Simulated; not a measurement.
# ScS: response to strain

Aim: deform ScS (equal xy, yz and zx engineering shear strains of -1 %) and compute stress, forces and field gradients with LAPW, PAW and all-electron datasets made for the crystal.

Method: DFT LDA, scalar-relativistic.

### Step 1. Starting point

The structure is cubic, space group Fm-3m (No. 225). Conventional cell: a = 5.166 Å, b = 5.166 Å, c = 5.166 Å, α = 90.00°, β = 90.00°, γ = 90.00°. Around Sc (site symmetry m-3m) lie 6 S at 2.58 Å. Around S (site symmetry m-3m) lie 6 Sc at 2.58 Å.

Coordinates:

```cif
data_structure
_symmetry_space_group_name_H-M 'P 1'
_symmetry_Int_Tables_number 1
_cell_length_a 3.6529
_cell_length_b 3.6529
_cell_length_c 3.6529
_cell_angle_alpha 60.000
_cell_angle_beta 60.000
_cell_angle_gamma 60.000
_cell_volume 34.47
loop_
_atom_site_label
_atom_site_type_symbol
_atom_site_fract_x
_atom_site_fract_y
_atom_site_fract_z
_atom_site_occupancy
Sc1 Sc 0.50000 0.50000 0.50000 1
S1 S 0.00000 0.00000 0.00000 1
```

Atoms are numbered in the order of the input: Sc1, S2.

### Step 2. The deformed structure

Space group Fm-3m before, R-3m after.

### Step 3. Full-potential LAPW

input.yaml

```yaml
crystal:
  lattice:
    - [-0.02583, 2.570085, 2.570085]
    - [2.570085, -0.02583, 2.570085]
    - [2.570085, 2.570085, -0.02583]
  atoms:
    - { symbol: Sc, position: [0.5, 0.5, 0.5] }
    - { symbol: S, position: [0.0, 0.0, 0.0] }
kpoints:
  mp_grid: { grid: [10, 10, 10] }
  band_path:
    path:
      - [0.0, 0.0, 0.0]
      - [0.5, 0.5, 0.5]
      - [0.2525443832, 0.5, 0.7474556168]
      - [-0.2525443832, 0.2525443832, 0.5]
      - [0.0, 0.0, 0.5]
      - [0.0, 0.0, 0.0]
      - [-0.3762721916, 0.0, 0.3762721916]
      - [0.0, 0.3762721916, 0.6237278084]
      - [0.0, 0.5, 0.5]
    npoints: 5
scf:
  occupations: { method: fermi_dirac, width: 0.02 }
hamiltonian:
  xc: lda
  pseudopotentials: { kind: all_electron, lapw: { basis_error: 0.00025 } }
output:
  forces: true
  stress: true
  eigenvalues: true
```

Started as:

```console
dft run input.yaml --threads 1 --pin off --max-ram 3072MiB --backend cpu --events-out ev --progress --plain --runs-dir out
```

The log of the run, cut to the lines that bear on the results:

```text
LAPW: plane waves up to 8.219 Å⁻¹, error target 2.5e-4 eV per atom; small_component_spin mean_spin; S in spheres of 1.165 Å, 14 of its electrons in bands, Dirac shells []; Sc in spheres of 1.418 Å, 11 of its electrons in bands, Dirac shells []
[...]
Pseudopotentials: kind: all_electron
Pseudopotential: Sc, LAPW, valence charge 11, Koelling and Harmon's equation, gaussian nucleus
Pseudopotential: S, LAPW, valence charge 14, Koelling and Harmon's equation, gaussian nucleus
Functional definition: SPW92
[...]
Crystal: 2 atoms, lattice volume = 34.464 Å³
Basis set: ecut = 257.40081105402487 eV, 331 PW (Γ), exchange–correlation at level 2
Bands: 17, of which v1, the nominal top of the filled ones, is band 13 counted from 1 (12 counted from 0)
Symmetry: 12 space group operations
Space group: R-3m (ITA 166), of the structure as read, at distance tolerance 3.3e-5 Å
k-points: 116 of 1000
[...]
SCF iter   1: F=—  HF=-31583.392174 eV  |F-HF|=—  |Δ(HF+E_count)|=         —  Δρ=2.84e-2  dr2=4.80e-1  ethr=1.92e-3  ⟨swp⟩=2.1  Hψ=13654  notcnv=0
[...]
SCF iter   8: F=-31583.228938 eV  HF=-31583.228938 eV  |F-HF|=1.68e-9  |Δ(HF+E_count)|=   3.47e-8  Δρ=7.80e-6  dr2=3.23e-8  ethr=9.14e-10  ⟨swp⟩=2.0  Hψ=6460  notcnv=0
[...]
NSCF: frozen V_eff on 41 k-points
SCF converged after 8 iterations
Free energy (F): -31583.228938 eV
[...]
E sigma→0 (E₀):  -31583.228339 eV
Entropy (-TS):   -0.001198 eV (-0.599 meV/atom)
Fermi energy:    12.932857 eV
[...]
--- Forces (eV/Å), atoms counted from 1 ---
  atom   1  Sc     0.00000000     0.00000000    -0.00000000
  atom   2  S      0.00000000    -0.00000000    -0.00000000
[...]
--- Stress (GPa, compression-positive) ---
       -4.326109       0.409586       0.409586
        0.409586      -4.326109       0.409586
        0.409586       0.409586      -4.326109
  P = ⅓ Tr σ = -4.3261 GPa (-43.261 kbar)
--- Band table (eV; the first three rows and the last of 116) ---
  k-point 0: bands = ["-193.0111", "-138.7009", "-138.7009", "-138.6992", "-36.8546", "-15.7430", "-15.7430", "-15.7350", "-2.5881", "9.9594", "9.9594", "10.0586", "12.4922", "12.4922", "12.6205", "13.0465", "13.0465", "15.4921", "21.5623", "23.2369", "23.2369"]
[...]
```

It took 17 s on 1 thread of Intel Xeon Platinum 8488C (Sapphire Rapids), shared host; peak memory 0.5 GiB.

Result: pressure -4.33 GPa; no gap.

### Step 4. PAW on the default files

input.yaml

```yaml
crystal:
  lattice:
    - [-0.02583, 2.570085, 2.570085]
    - [2.570085, -0.02583, 2.570085]
    - [2.570085, 2.570085, -0.02583]
  atoms:
    - { symbol: Sc, position: [0.5, 0.5, 0.5] }
    - { symbol: S, position: [0.0, 0.0, 0.0] }
kpoints:
  mp_grid: { grid: [10, 10, 10] }
scf:
  occupations: { method: fermi_dirac, width: 0.02 }
hamiltonian:
  xc: lda
  pseudopotentials: { kind: paw }
output:
  forces: true
  stress: true
  eigenvalues: true
  efg: { contact_densities: true }
```

Started as:

```console
dft run input.yaml --threads 1 --pin off --max-ram 3072MiB --backend cpu --events-out ev --progress --plain --runs-dir out
```

The log of the run, cut to the lines that bear on the results:

```text
[...]
Pseudopotentials: kind: paw
Pseudopotential: Sc, paw, valence charge 11, recommended cutoff 420 eV (normal)
Pseudopotential: S, paw, valence charge 6, recommended cutoff 420 eV (normal)
Functional definition: SPW92
[...]
Crystal: 2 atoms, lattice volume = 34.464 Å³
Basis set: ecut = 420 eV, 675 PW (Γ)
Bands: 13, of which v1, the nominal top of the filled ones, is band 9 counted from 1 (8 counted from 0)
Symmetry: 12 space group operations
Space group: R-3m (ITA 166), of the structure as read, at distance tolerance 3.3e-5 Å
k-points: 116 of 1000
[...]
SCF iter   1: F=—  HF=-2962.698853 eV  |F-HF|=—  |Δ(HF+E_count)|=         —  Δρ=5.34e-3  dr2=8.01e-3  ethr=1.77e-3  ⟨swp⟩=5.8  Hψ=18011  notcnv=0
[...]
SCF iter   6: F=-2962.695522 eV  HF=-2962.695522 eV  |F-HF|=1.07e-8  |Δ(HF+E_count)|=   3.43e-8  Δρ=5.32e-6  dr2=1.35e-8  ethr=5.88e-10  ⟨swp⟩=7.1  Hψ=8704  notcnv=0
[...]
  atom   1  Sc    -0.00000000    -0.00000000     0.00000000
  atom   2  S      0.00000000     0.00000000     0.00000000
[...]
--- Stress (GPa, compression-positive) ---
       -4.345196       0.409709       0.409709
        0.409709      -4.345196       0.409709
        0.409709       0.409709      -4.345196
  P = ⅓ Tr σ = -4.3452 GPa (-43.452 kbar)
--- PAW observables at the nuclei: V_zz in 10²¹ V/m², potentials from the cell's mean, atoms counted from 1 ---
  atom   1  Sc V_zz =    +0.046542   η = 0.0000   by run symmetry: allowed
            electrostatic potential = -2370.833585 V   contact ρ = 48229.049373 e/Å³
  atom   2  S  V_zz =    -0.223573   η = 0.0000   by run symmetry: allowed
            electrostatic potential = -1636.811787 V   contact ρ = 19600.047764 e/Å³
--- Band table (eV; the first three rows and the last of 116) ---
  k-point 0: bands = ["-37.5790", "-16.4720", "-16.4720", "-16.4640", "-3.3083", "9.2416", "9.2416", "9.3409", "11.7743", "11.7743", "11.9026", "12.3292", "12.3292", "14.7716", "20.8449", "22.5183", "22.5183"]
[...]
```

It took 3.6 s on 1 thread of Intel Xeon Platinum 8488C (Sapphire Rapids), shared host; peak memory 0.43 GiB.

This run gives: pressure -4.35 GPa; no gap; Vzz Sc1 0.05 (η = 0.00), S2 -0.22 (η = 0.00) (10²¹ V/m²).

### Step 5. Datasets made for this crystal

input.yaml, as its differences from that of step 4:

```diff
@@ -14,3 +14,3 @@
   xc: lda
-  pseudopotentials: { kind: paw }
+  pseudopotentials: { kind: all_electron, datasets: crystal }
 output:
```

Started as:

```console
dft run input.yaml --threads 1 --pin off --max-ram 3072MiB --backend cpu --events-out ev --progress --plain --runs-dir out
```

The log of the run, cut to the lines that bear on the results:

```text
[...]
band count auto-derived: 15 (N_el = 17.0; filled up to band 9; 13 by the electrons, moments and atoms)
[...]
Pseudopotentials: kind: all_electron
Pseudopotential: Sc, paw, valence charge 11, recommended cutoff 240 eV (normal), Koelling and Harmon's equation, gaussian nucleus
Pseudopotential: S, paw, valence charge 6, recommended cutoff 240 eV (normal), Koelling and Harmon's equation, gaussian nucleus
Functional definition: SPW92
[...]
Crystal: 2 atoms, lattice volume = 34.464 Å³
Basis set: ecut = 240 eV, 283 PW (Γ)
Bands: 15, of which v1, the nominal top of the filled ones, is band 9 counted from 1 (8 counted from 0)
Symmetry: 12 space group operations
Space group: R-3m (ITA 166), of the structure as read, at distance tolerance 3.3e-5 Å
k-points: 116 of 1000
[...]
--- Forces (eV/Å), atoms counted from 1 ---
  atom   1  Sc    -0.00000000    -0.00000000     0.00000000
  atom   2  S      0.00000000     0.00000000     0.00000000
[...]
--- Stress (GPa, compression-positive) ---
       -4.326148       0.409556       0.409556
        0.409556      -4.326148       0.409556
        0.409556       0.409556      -4.326148
  P = ⅓ Tr σ = -4.3261 GPa (-43.261 kbar)
--- PAW observables at the nuclei: V_zz in 10²¹ V/m², potentials from the cell's mean, atoms counted from 1 ---
  atom   1  Sc V_zz =    +0.048328   η = 0.0000   by run symmetry: allowed
            electrostatic potential = -2367.819370 V   contact ρ = 48274.022713 e/Å³
  atom   2  S  V_zz =    -0.223707   η = 0.0000   by run symmetry: allowed
            electrostatic potential = -1633.481598 V   contact ρ = 19617.823608 e/Å³
--- Band table (eV; the first three rows and the last of 116) ---
  k-point 0: bands = ["-36.8546", "-15.7430", "-15.7430", "-15.7350", "-2.5881", "9.9593", "9.9593", "10.0585", "12.4922", "12.4922", "12.6204", "13.0465", "13.0465", "15.4921"]
[...]
```

Wall time 9.4 s (1 thread of Intel Xeon Platinum 8488C (Sapphire Rapids), shared host); peak memory 0.49 GiB.

This run gives: pressure -4.33 GPa; no gap; Vzz Sc1 0.05 (η = 0.00), S2 -0.22 (η = 0.00) (10²¹ V/m²).

### Step 6. Stress and forces compared

Stress (GPa, compression positive):

```tsv
method	xx	yy	zz	yz	xz	xy
LAPW	-4.33	-4.33	-4.33	0.41	0.41	0.41
PAW	-4.35	-4.35	-4.35	0.41	0.41	0.41
crystal datasets	-4.33	-4.33	-4.33	0.41	0.41	0.41
```

```
          method  pressure (GPa)  Vzz Sc1 (10²¹ V/m²)  Vzz S2 (10²¹ V/m²)  SCF cycles, all passes
            LAPW           -4.33                    –                   –                       8
             PAW           -4.35                 0.05               -0.22                       6
crystal datasets           -4.33                 0.05               -0.22                       9
```

### Step 7. Results

```
                                 quantity                                              value
                                 pressure  LAPW -4.33, PAW -4.35, crystal datasets -4.33 GPa
largest shear or deviatoric stress (LAPW)                                           0.41 GPa
```

In words: The largest part of the stress beyond the pressure is 0.41 GPa in size; the atoms are carried along and not relaxed. No run of the undeformed cell stands beside it, so the pressure holds what the given cell had before the change. PAW: stress within 0.02 GPa of LAPW. Crystal datasets: stress within 0.01 GPa of LAPW. ScS has an odd count of electrons, so a run without spin can force a false metal and spoil its energy.
